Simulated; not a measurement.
# ZnCl3: a trial structure relaxed, part 2 of 2

Where does this trial cell of ZnCl3 go when cell and atoms are let free?

DFT PBE, scalar-relativistic, plane waves, PAW. Earlier steps stand in the parts before.

## Step 4: A further run, with the input changed

input.yaml

```yaml
crystal:
  lattice:
    - [-1.8752413185, 1.8752413185, 6.555011958]
    - [1.8752413185, -1.8752413185, 6.555011958]
    - [1.8752413185, 1.8752413185, -6.555011958]
  atoms:
    - { symbol: Zn, position: [0.0, 0.0, 0.0] }
    - { symbol: Cl, position: [0.5, 0.5, 0.0] }
    - { symbol: Cl, position: [0.75, 0.25, 0.5] }
    - { symbol: Cl, position: [0.25, 0.75, 0.5] }
basis:
  ecutwfc: 420
kpoints:
  mp_grid: { grid: [16, 15, 17] }
hamiltonian:
  xc: pbe
scf:
  occupations: { method: gaussian, width: 0.1 }
  max_iter: 80
output:
  forces: true
  eigenvalues: true
  stress: true
```

On the command line:

```
> dft run input.yaml --threads 1 --pin off --max-ram 2560MiB --backend cpu --events-out ev --progress --plain --runs-dir out
```

Log, cut to the lines that bear on the results:

```text
Warning: crystal.symmetry: narrowed to the stabiliser of the k-point mesh — unitary ops 16 → 2; excluded 14 operations that carry a point of the 16×15×17 mesh (shift [0, 0, 0]) off the mesh (the run samples exactly the mesh kpoints.mp_grid names, as under crystal.symmetry.detect: false, [...]
Warning: RAYON_NUM_THREADS=1 ignored (pool sized by the plan → 1); use --threads N
[...]
Pseudopotentials: kind: paw
Pseudopotential: Zn, paw, valence charge 12, recommended cutoff 420 eV (normal), Zn.paw
Pseudopotential: Cl, paw, valence charge 7, recommended cutoff 420 eV (normal), Cl.paw
Functional definition: PBE
[...]
Crystal: 4 atoms, lattice volume = 92.204 Å³
Basis set: ecut = 420 eV, 1825 PW (Γ), FFT grids on a1+a3, a2+a3, a3, exchange–correlation on 54×54×96 points (8 copies of the dense FFT grid, shifted against one another)
Bands: 21, of which v1, the nominal top of the filled ones, is band 17 counted from 1 (16 counted from 0)
Symmetry: 2 space group operations
k-points: 2041 of 4080
[...]
SCF iter   1: F=—  HF=-6557.716745 eV  |F-HF|=—  |Δ(HF+E_count)|=         —  Δρ=1.79e-3  dr2=6.16e-3  ethr=1.77e-3  ⟨swp⟩=5.8  Hψ=207961  notcnv=0
[...]
SCF iter   8: F=-6557.715155 eV  HF=-6557.715155 eV  |F-HF|=9.02e-9  |Δ(HF+E_count)|=   1.16e-7  Δρ=6.71e-6  dr2=3.40e-8  ethr=3.03e-10  ⟨swp⟩=4.9  Hψ=162345  notcnv=0
[...]
SCF converged after 8 iterations
Free energy (F): -6557.715155 eV
[...]
E sigma→0 (E₀):  -6557.710861 eV
Entropy (-TS):   -0.008588 eV (-2.147 meV/atom)
Fermi energy:    4.454476 eV
[...]
--- Forces (eV/Å), atoms counted from 1 ---
  atom   1  Zn     0.00000000     0.00000000     0.00000000
  atom   2  Cl     0.00000000     0.00000000     0.00000000
  atom   3  Cl    -0.00002923     0.00006226    -0.00004973
  atom   4  Cl     0.00002923    -0.00006226     0.00004973
[...]
--- Stress (GPa, compression-positive) ---
       -0.045170       0.010148      -0.000176
        0.010148      -0.039398       0.001163
       -0.000176       0.001163      -0.024345
  P = ⅓ Tr σ = -0.0363 GPa (-0.363 kbar)
--- Band table (eV; the first three rows and the last of 2041) ---
  k-point 0: bands = ["-12.1054", "-11.6623", "-8.6007", "-2.6780", "-2.6068", "-2.5748", "-2.5746", "-2.5740", "-0.6362", "-0.1489", "-0.1488", "0.3776", "0.3779", "1.6546", "2.7659", "3.2238", "4.9203", "4.9204", "9.3607", "11.0018", "11.2288"]
[...]
```

Run time: 2.8 min. Hardware: 1 thread of Arm Neoverse V2, shared host; peak memory 2.4 GiB.

## Step 5: Can this result be trusted?

This run ends as converged, with warnings (symmetry narrowed by mesh). Its log warns: «crystal.symmetry: narrowed to the stabiliser of the k-point mesh — unitary ops 16 → 2; excluded 14 operations that carry a point of the 16×15×17 mesh (shift [0, 0 ...»

The suspect setting: kpoints.mp_grid.grid is [16, 15, 17]. What could go wrong: uneven k-mesh. No harm here: the energy lies within 1 meV an atom of the sound run's.

To undo it: set kpoints.mp_grid.grid to [16, 16, 16].

| run | ending | energy change | pressure (GPa) | gap (eV) | force (eV/Å) | cycles | time |
| --- | --- | --- | --- | --- | --- | --- | --- |
| step 3 | converged | 0 | 0.0 | 0.00 | 0.00 | - | 7.5 min |
| altered | converged | +0.5 meV/atom | 0.0 | 0.00 | 0.00 | 8 | 2.8 min |

Changing the k-point mesh leaves the energy as it was (+0.5 meV/atom).

## Step 6: Summary of results

This closing draws on all 2 parts. Changes of volume or cell count from the first structure of part 1.

```
                                                              quantity                                                                       value
                                symmetry at the end (tolerance 0.05 Å)                                                space group I4/mmm (No. 139)
                                                     conventional cell  a = 3.750 Å, b = 3.750 Å, c = 13.110 Å, α = 90.00°, β = 90.00°, γ = 90.00°
                                                                volume                                                               23.05 Å³/atom
energy over the elements (uncorrected; H, N, O, F and Cl as molecules)                                                               -0.09 eV/atom
                                                       gap on the mesh                                                                none (metal)
```

**Reading.** The space group I4/mmm (No. 139) is kept, and the volume per atom grows by 4.4 % from the first guess. It lies below the elements, which doesn't yet make it stable: competing phases were not computed in this session. No finished test with a distortion of lower symmetry is shown, so the end may be a saddle point. The final runs have no spin polarisation, so no magnetic state was tried and one may lie lower.
